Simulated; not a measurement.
# SiO2 (Cristobalite): a point defect seen from the nuclei (As on a Si site), part 2 of 2

Wanted: the field gradients around As on a Si site in SiO2 (Cristobalite), cell charge 0, before and after the neighbours move. The cell is a supercell built from a COD entry. Planned: a relaxation, then a check of n_extra_bands.

DFT, PBE, plane-wave PAW, default files, scalar-relativistic, as far as a step names no other. Earlier steps stand in the parts before.

**3. A check on settings: scf.n_extra_bands = 1**

Input file input.yaml:

```yaml
crystal:
  lattice:
    - [-4.982, 4.982, 6.963]
    - [4.982, -4.982, 6.963]
    - [4.982, 4.982, -6.963]
  atoms:
    - { symbol: As, position: [0.1394841219, 0.1395535439, 0.2786726302], spin: 1.0 }
    - { symbol: Si, position: [0.6426966861, 0.6427216065, 0.285372641] }
    - { symbol: Si, position: [0.6745844745, 0.1542224148, 0.8122005226] }
    - { symbol: Si, position: [0.1377938047, 0.6581699707, 0.8121153269] }
    - { symbol: Si, position: [0.5259769045, 0.2219677031, 0.5010199644] }
    - { symbol: Si, position: [0.0223073233, 0.7180452474, 0.49741294] }
    - { symbol: Si, position: [0.0564537446, 0.2432211332, 0.0106816165] }
    - { symbol: Si, position: [0.5090044742, 0.7214269003, -0.0095972829] }
    - { symbol: Si, position: [0.5799335964, 0.5953319103, 0.6904202106] }
    - { symbol: Si, position: [0.110601104, 0.0951689556, 0.6903149539] }
    - { symbol: Si, position: [0.1040653114, 0.6041854477, 0.2080421344] }
    - { symbol: Si, position: [0.5976030913, 0.0974625615, 0.1947577055] }
    - { symbol: Si, position: [0.4752691978, 0.7796153275, 0.4976150733] }
    - { symbol: Si, position: [0.9754058043, 0.2792914613, 0.5011552892] }
    - { symbol: Si, position: [0.9544592852, 0.7678810814, 0.0106768722] }
    - { symbol: Si, position: [0.4815852481, 0.2690913945, -0.0096746803] }
    - { symbol: O, position: [0.1947230306, 0.2639691827, 0.2085108082] }
    - { symbol: O, position: [0.6377430918, 0.6996873056, 0.1553803161] }
    - { symbol: O, position: [0.6538845124, 0.2091299348, 0.6748367657] }
    - { symbol: O, position: [0.133562377, 0.7225899653, 0.6880610992] }
    - { symbol: O, position: [0.5792397866, 0.4103986661, 0.5662379165] }
    - { symbol: O, position: [0.0763748624, 0.9011443569, 0.548528905] }
    - { symbol: O, position: [0.1048081342, 0.427525451, 0.0634851952] }
    - { symbol: O, position: [0.5799584872, 0.9080232253, 0.058524094] }
    - { symbol: O, position: [0.7680270378, 0.7245445502, 0.8399313317] }
    - { symbol: O, position: [0.300048706, 0.2029328335, 0.7979157127] }
    - { symbol: O, position: [0.2842688063, 0.7443425754, 0.3393508506] }
    - { symbol: O, position: [0.7865312456, 0.2183442927, 0.3229544148] }
    - { symbol: O, position: [0.5876865625, 0.7647964193, 0.4179805436] }
    - { symbol: O, position: [0.1042225367, 0.2872570463, 0.4441616202] }
    - { symbol: O, position: [0.0757159609, 0.7691192853, 0.9434151377] }
    - { symbol: O, position: [0.6232677538, 0.2722515045, 0.9519589152] }
    - { symbol: O, position: [0.4722902152, 0.6477331418, 0.5488521281] }
    - { symbol: O, position: [0.9871510284, 0.1560545205, 0.5663080858] }
    - { symbol: O, position: [0.9589113032, 0.636676878, 0.0638672367] }
    - { symbol: O, position: [0.4789694722, 0.1506480789, 0.0585307406] }
    - { symbol: O, position: [0.4982503368, 0.5950213198, 0.7981187065] }
    - { symbol: O, position: [0.0721144235, 0.1156420191, 0.8399480882] }
    - { symbol: O, position: [0.0550279458, 0.5950620374, 0.3391340021] }
    - { symbol: O, position: [0.5369876567, 0.1048664162, 0.3230679693] }
    - { symbol: O, position: [0.3400761075, 0.156560904, 0.4435939993] }
    - { symbol: O, position: [0.8302918236, 0.6531163987, 0.4178563046] }
    - { symbol: O, position: [0.8679941358, 0.1745837367, 0.9435477769] }
    - { symbol: O, position: [0.3288967346, 0.6800407026, 0.9519359753] }
    - { symbol: O, position: [0.5175491479, 0.4557648654, 0.1551686481] }
    - { symbol: O, position: [0.0141742058, 0.9450788818, 0.2084733582] }
    - { symbol: O, position: [0.021185687, 0.465901472, 0.6748581411] }
    - { symbol: O, position: [0.5547709599, 0.9657636207, 0.6882257649] }
magnetization:
  spin_polarized: true
kpoints:
  mp_grid: { grid: [3, 3, 3] }
scf:
  occupations: { method: fermi_dirac, width: 0.01 }
  n_extra_bands: 1
hamiltonian:
  xc: pbe
  pseudopotentials: { kind: paw }
output:
  forces: true
  stress: true
  populations: true
  efg:
    quadrupole_moments_barn: { As: 0.311, O: -0.02558 }
    contact_densities: true
```

Command:

```bash
$ dft run input.yaml --threads 4 --pin off --max-ram 10240MiB --backend cpu --events-out ev --progress --plain --runs-dir out
```

Log:

```text
Warning: the band count 135 (scf.n_extra_bands) hosts the net moment |M| = 1.0000 μB (N_el = 267) but caps the reachable moment at 2·n_bands − N_el = 3.0000 μB, below the 182 bands that the automatic rule leaves for it — a moment growing past the seed, or the majority channel's smearing tail, pins there with fewer empty majority states than that count leaves; raise or omit scf.n_extra_bands unless the cap is intended
Warning: RAYON_NUM_THREADS=4 ignored (pool sized by the plan → 4); use --threads N
scf.n_extra_bands = 1 over 134 filled bands (N_el = 267.0): the run solves 135 bands
Engine: dft, x86_64-unknown-linux-gnu
Pseudopotentials: kind: paw
Pseudopotential: As, paw, valence charge 15, recommended cutoff 420 eV (normal), As.paw
Pseudopotential: Si, paw, valence charge 4, recommended cutoff 420 eV (normal), Si.paw
Pseudopotential: O, paw, valence charge 6, recommended cutoff 420 eV (normal), O.paw
Functional definition: PBE
  parameter kappa = 0.804
  parameter beta = 0.06672455060314922
  exchange = pbe_x(kappa = kappa, mu = beta*pi^2/3)
  correlation = pbe_c(beta = beta)
Crystal: 48 atoms, lattice volume = 691.296 Å³
Basis set: ecut = 420 eV, 13539 PW (Γ), exchange–correlation on 144×144×144 points (8 copies of the dense FFT grid, shifted against one another)
Bands: 135, of which v1, the nominal top of the filled ones, is band 134 counted from 1 (133 counted from 0)
Symmetry: 1 space group operations
Space group: P1 (ITA 1), of the structure as read, at distance tolerance 8.8e-5 Å
Magnetic group: BNS 1.1 (UNI 1), of the structure as read, at distance tolerance 8.8e-5 Å
k-points: 14 of 27 (time reversal used)
Non-local potential: As, projectors of the file, l = 0: 2, l = 1: 2, l = 2: 3, l = 3: 1
Non-local potential: Si, projectors of the file, l = 0: 2, l = 1: 2, l = 2: 2
Non-local potential: O, projectors of the file, l = 0: 2, l = 1: 2, l = 2: 1
PAW form: soft (Blöchl's): semilocal exchange-correlation on the pseudo side does not see the compensation charge
PAW one-centre angular grid: As, 590 points (default); XC on 64 Gauss nodes
PAW one-centre angular grid: Si, 110 points (default); XC on 64 Gauss nodes
PAW one-centre angular grid: O, 110 points (default); XC on 64 Gauss nodes
Initial density: superposition of atomic densities (chi_scale 0.1, normalization cell, long waves kept (reshape's long-wave potential 0.30 eV rms))
Starting moments: Σ|m| = 1 μB on 1 of 48 sites
Initial wavefunctions: pseudopotential atomic-orbital guess
Functional: x = pbe(κ = 0.804, μ = 0.2195149727645171), c = pbe(β = 0.06672455060314922)
SCF iter   1: F=—  HF=-32623.870819 eV  |F-HF|=—  |Δ(HF+E_count)|=         —  Δρ=6.12e-2 (↑5.99e-2 ↓6.12e-2)  dr2=8.71e1  dr2_m=1.53e0  M=0.998 μB ∫|m|=1.025 μB  β_m=0.30  ethr=3.10e-3  ⟨swp⟩=6.1  Hψ=18396  notcnv=0
preconditioner: auto → Resta (q_TF=auto, 2.328 Å⁻¹)  ε∞=4.4  [insulator: Δε(μ)=0.106 eV  Ē_g=12.249 eV  σ=0.010 eV  W_gap=0.99  n_scr=160 (ndim 8)  ℏωp=22.6 eV  f_vac=0.106  D(μ)=0.19/eV (n_scr^D=0)  ε∞_Penn≈4.4]
spin=Collinear: Resta preconditioning applied to the charge; magnetization (m = ρ↑ − ρ↓) channel mixes plain (no charge-response kernel on spin).
SCF iter   2: F=—  HF=-32603.837180 eV  |F-HF|=—  |Δ(HF+E_count)|=    2.00e1  Δρ=3.18e-2 (↑2.95e-2 ↓3.18e-2)  dr2=2.17e1  dr2_m=7.69e-1  M=1.000 μB ∫|m|=1.030 μB  β_m=0.30  ethr=3.10e-3  ⟨swp⟩=2.9  Hψ=8623  notcnv=0
SCF iter   3: F=—  HF=-32598.999587 eV  |F-HF|=—  |Δ(HF+E_count)|=    4.84e0  Δρ=1.81e-2 (↑1.57e-2 ↓1.81e-2)  dr2=3.11e0  dr2_m=3.86e-1  M=1.000 μB ∫|m|=1.051 μB  β_m=0.30  ethr=3.10e-3  ⟨swp⟩=3.6  Hψ=7822  notcnv=0
[... 4 lines left out ...]
spin-set hold released at iteration 6 (site moments contracting): the magnetisation degrees of freedom join the quasi-Newton model from the next iteration; the mixer history was flushed
[... 6 lines left out ...]
[... 89 lines left out ...]
  atom  30  O  V_zz =   +12.607030   η = 0.3187   by run symmetry: allowed   C_q = -7.7977 MHz
            electrostatic potential = -617.828951 V   contact ρ = 2156.214818 e/Å³   contact ρ_s (e/Å³): all electrons +0.436211, valence +0.500678
  atom  31  O  V_zz =    +9.991604   η = 0.2394   by run symmetry: allowed   C_q = -6.1800 MHz
            electrostatic potential = -617.920363 V   contact ρ = 2153.635121 e/Å³   contact ρ_s (e/Å³): all electrons +0.009379, valence +0.009896
  atom  32  O  V_zz =    +9.537488   η = 0.1841   by run symmetry: allowed   C_q = -5.8991 MHz
            electrostatic potential = -618.063019 V   contact ρ = 2153.805208 e/Å³   contact ρ_s (e/Å³): all electrons +0.000198, valence +0.000201
  atom  33  O  V_zz =    +9.661369   η = 0.1415   by run symmetry: allowed   C_q = -5.9758 MHz
            electrostatic potential = -618.123953 V   contact ρ = 2153.608781 e/Å³   contact ρ_s (e/Å³): all electrons +0.007049, valence +0.007598
  atom  34  O  V_zz =    +9.595766   η = 0.2019   by run symmetry: allowed   C_q = -5.9352 MHz
            electrostatic potential = -618.091305 V   contact ρ = 2153.645546 e/Å³   contact ρ_s (e/Å³): all electrons +0.003805, valence +0.004114
  atom  35  O  V_zz =    +8.562570   η = 0.4528   by run symmetry: allowed   C_q = -5.2961 MHz
            electrostatic potential = -618.195586 V   contact ρ = 2154.316526 e/Å³   contact ρ_s (e/Å³): all electrons +0.074446, valence +0.093073
  atom  36  O  V_zz =    +9.389282   η = 0.2282   by run symmetry: allowed   C_q = -5.8075 MHz
            electrostatic potential = -618.149861 V   contact ρ = 2153.740074 e/Å³   contact ρ_s (e/Å³): all electrons +0.001716, valence +0.001881
  atom  37  O  V_zz =    +9.321542   η = 0.2369   by run symmetry: allowed   C_q = -5.7656 MHz
            electrostatic potential = -618.116740 V   contact ρ = 2153.920457 e/Å³   contact ρ_s (e/Å³): all electrons +0.002213, valence +0.002303
  atom  38  O  V_zz =    +9.525620   η = 0.2161   by run symmetry: allowed   C_q = -5.8918 MHz
            electrostatic potential = -618.074668 V   contact ρ = 2153.704468 e/Å³   contact ρ_s (e/Å³): all electrons -0.000605, valence -0.000172
  atom  39  O  V_zz =    +9.580732   η = 0.2713   by run symmetry: allowed   C_q = -5.9259 MHz
            electrostatic potential = -618.053127 V   contact ρ = 2153.982780 e/Å³   contact ρ_s (e/Å³): all electrons +0.000300, valence +0.000210
  atom  40  O  V_zz =    +9.726401   η = 0.1491   by run symmetry: allowed   C_q = -6.0160 MHz
            electrostatic potential = -618.034168 V   contact ρ = 2153.599263 e/Å³   contact ρ_s (e/Å³): all electrons -0.002065, valence -0.002261
  atom  41  O  V_zz =   +12.600030   η = 0.3192   by run symmetry: allowed   C_q = -7.7934 MHz
            electrostatic potential = -617.828515 V   contact ρ = 2156.220251 e/Å³   contact ρ_s (e/Å³): all electrons +0.434424, valence +0.498630
  atom  42  O  V_zz =    +9.702629   η = 0.1552   by run symmetry: allowed   C_q = -6.0013 MHz
            electrostatic potential = -618.071812 V   contact ρ = 2153.575923 e/Å³   contact ρ_s (e/Å³): all electrons +0.000233, valence +0.000248
  atom  43  O  V_zz =    +9.991026   η = 0.2405   by run symmetry: allowed   C_q = -6.1797 MHz
            electrostatic potential = -617.921422 V   contact ρ = 2153.640854 e/Å³   contact ρ_s (e/Å³): all electrons +0.009689, valence +0.010224
  atom  44  O  V_zz =    +9.540424   η = 0.1830   by run symmetry: allowed   C_q = -5.9010 MHz
            electrostatic potential = -618.062516 V   contact ρ = 2153.801401 e/Å³   contact ρ_s (e/Å³): all electrons +0.000191, valence +0.000194
  atom  45  O  V_zz =    +9.222965   η = 0.2294   by run symmetry: allowed   C_q = -5.7046 MHz
            electrostatic potential = -618.151331 V   contact ρ = 2153.871036 e/Å³   contact ρ_s (e/Å³): all electrons +0.001389, valence +0.001522
  atom  46  O  V_zz =    +9.021074   η = 0.8684   by run symmetry: allowed   C_q = -5.5797 MHz
            electrostatic potential = -618.230988 V   contact ρ = 2158.427629 e/Å³   contact ρ_s (e/Å³): all electrons +0.989297, valence +1.353349
  atom  47  O  V_zz =    +9.786208   η = 0.1920   by run symmetry: allowed   C_q = -6.0530 MHz
            electrostatic potential = -618.018275 V   contact ρ = 2153.656011 e/Å³   contact ρ_s (e/Å³): all electrons +0.021675, valence +0.027417
  atom  48  O  V_zz =    +9.779841   η = 0.1397   by run symmetry: allowed   C_q = -6.0490 MHz
            electrostatic potential = -618.055990 V   contact ρ = 2153.578743 e/Å³   contact ρ_s (e/Å³): all electrons +0.000336, valence +0.000325
--- Band table (eV; the first three rows and the last of 28) ---
[... 4 lines left out ...]
--- Löwdin populations: 48 sites ---
  site symbol       q [e]    m [muB]
[... 48 lines left out ...]
  spilling = 0.013024 (of n_electrons = 267.000000)
```

Wall time 1.8 min (4 threads of Intel Xeon 6975P-C (Granite Rapids), shared host); peak memory 3.6 GiB.

State: gap on the mesh 0.77 eV, largest force 0.019 eV/Å, pressure 1.1 GPa, net moment 1.00 μB.

Beside the values of step 2 (V_zz in 10²¹ V/m²; 11 of 33 rows, with the four largest changes of size):

| site | atoms | V_zz, PBE relaxed | V_zz, n_extra_bands 1 | η, PBE relaxed | η, n_extra_bands 1 | m, PBE relaxed (μB) | m, n_extra_bands 1 (μB) |
| --- | --- | --- | --- | --- | --- | --- | --- |
| As | 1 | -7.49 | -7.49 | 0.53 | 0.53 | 0.10 | 0.10 |
| O30 | 30 | 12.61 | 12.61 | 0.32 | 0.32 | 0.04 | 0.04 |
| O41 | 41 | 12.60 | 12.60 | 0.32 | 0.32 | 0.04 | 0.04 |
| O17 | 17, 46 | 9.02 | 9.02 | 0.87 | 0.87 | 0.21 | 0.21 |
| Si7 | 7 | -0.97 | -0.97 | 0.73 | 0.73 | 0.00 | 0.00 |
| Si15 | 15 | -0.97 | -0.97 | 0.70 | 0.70 | 0.00 | 0.00 |
| Si5 | 5 | 0.54 | 0.54 | 0.22 | 0.22 | 0.00 | 0.00 |
| Si14 | 14 | 0.55 | 0.55 | 0.22 | 0.22 | 0.00 | 0.00 |
| O31 | 31, 43 | 9.99 | 9.99 | 0.24 | 0.24 | 0.00 | 0.00 |
| O23 | 23, 35 | 8.56 | 8.56 | 0.45 | 0.45 | 0.01 | 0.01 |
| O27 | 27, 39 | 9.58 | 9.58 | 0.27 | 0.27 | 0.00 | 0.00 |

The sizes of the gradients above 0.15 moved by less than 0.1 % at any site. The free energy stayed within 0.1 meV/atom.

**4. Results**

What follows sums up all 2 parts.

```
                                     quantity                                                                                    value
                               state (step 2)  gap on the mesh 0.77 eV, largest force 0.019 eV/Å, pressure 1.1 GPa, net moment 1.00 μB
             V_zz by site, step 2 (10²¹ V/m²)  As -7.49, O30 12.61, O41 12.60, O17 9.02, Si7 -0.97, Si15 -0.97, Si5 0.54, Si14 0.55, …
                  largest C_Q in size, step 2                                                                     56.3 MHz, ⁷⁵As at As
step 3 (scf.n_extra_bands = 1) against step 2                                                              less than 0.1 % at any site
```

In words: Site O30 (1 Si at 1.65 Å, 1 As at 1.78 Å, angle 135°) carries the largest gradient. The cell carries 1 unpaired electron. The defect repeats with the cell of 48 atoms, so it feels its images: sites between two images don't show the values beside a lone defect, and zeros or small values of η there can come from the images' arrangement. O and Si carry a gradient in the pure host already, so the values there aren't the defect's effect alone. The centre was started off its lattice site, so that it could distort. Runs of this kind can end above the lowest electronic state. With a gap of 0.8 eV on this mesh, small gradients can still move by 0.1 × 10²¹ V/m² or more as the k-mesh gets denser. 

These are semilocal Kohn-Sham gaps, which aren't the measured quantity. Such gaps usually fall short of the measured ones.
